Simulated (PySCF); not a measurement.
# 1,2,3,4-tetrafluorobenzene (F-1,4) (C₆H₂F₄): NMR shifts

What NMR shifts should 1,2,3,4-tetrafluorobenzene (F-1,4) (C₆H₂F₄) (`Fc1ccc(F)c(F)c1F`) show?

Programs: PySCF 2.14.0, with density-fitted response routines of our own. Each step states its level of theory. These are calculated values for one molecule in the gas phase, unless marked as measured. Atoms count from 0, in the outputs and in this text.

### 1 Starting geometry

12 atoms, charge 0, multiplicity 1; geometry from: GFN2-xTB.

Bonds of the start (Å): F0–C1 1.34, C1–C2 1.38, C2–C3 1.38, C3–C4 1.38, C4–F5 1.34, C4–C6 1.39, C6–F7 1.33, C6–C8 1.39, C8–F9 1.33, C8–C1 1.39, C2–H10 1.08, C3–H11 1.08.

### 2 Shielding tensors: PBE0/pcSseg-1

What the job is given:

```
{"job": {"kind": "nmr", "xc": "PBE0", "basis": "pcSseg-1"}, "charge": 0, "multiplicity": 1}
F     -2.046384     1.785014     0.009668
C     -1.052417     0.890058     0.003780
C     -1.346382    -0.462020    -0.002844
C     -0.318972    -1.387229    -0.009687
C      0.995323    -0.954133    -0.009344
F      1.987898    -1.850603    -0.016553
C      1.300892     0.404189    -0.001815
F      2.570242     0.816906    -0.000394
C      0.266739     1.335245     0.005091
F      0.544624     2.640655     0.013200
H     -2.378134    -0.773223    -0.002804
H     -0.522231    -2.445545    -0.014325
```

With the program's defaults for keys left out, this is: GIAO PBE0/pcSseg-1 NMR shielding, non-relativistic, gas phase.

Predict these results of the whole session: 13C shifts against TMS (PBE0/pcSseg-1, means over atoms taken as alike); 1H shifts against TMS (PBE0/pcSseg-1, means over atoms taken as alike); 19F shifts against CFCl3 (PBE0/pcSseg-1, means over atoms taken as alike).

**Answer**, as computed:

```
                                                                 quantity                                         value
  13C shifts against TMS (PBE0/pcSseg-1, means over atoms taken as alike)                       157.8, 151.7, 117.3 ppm
   1H shifts against TMS (PBE0/pcSseg-1, means over atoms taken as alike)                                      7.23 ppm
19F shifts against CFCl3 (PBE0/pcSseg-1, means over atoms taken as alike)                            -145.8, -166.5 ppm
                                 measured, and computed on the same scale  F0 δ -139.9, -145.8; F7 δ -156.4, -166.5 ppm
```

What this shows: 2 measured 19F shifts can be compared: mean absolute error 8.0 ppm, mean signed error -8.0 ppm. Vibration, temperature and solvent are missing from the calculation, and it holds one conformer, so part of the miss against the measured shifts is not the functional's. NICS(1)zz of -26 ppm above the planar ring from C1 marks a diatropic (aromatic) ring current.

**Sources of the measured values.**

G. Saielli, R. Bini, A. Bagno, Computational 19F NMR. 2. Organic compounds, RSC Adv. 2014, ESI (exp. from Berger-Braun-Kalinowski 1994 and Everett 1995) reports: 19F shift of F0, F5 against CFCl3 (phase not stated) -139.9 ppm; 19F shift of F7, F9 against CFCl3 (phase not stated) -156.4 ppm.

Timing: the PBE0/pcSseg-1 NMR shielding run behind this (12 atoms in its input) took 24 s on one thread (processor not recorded).
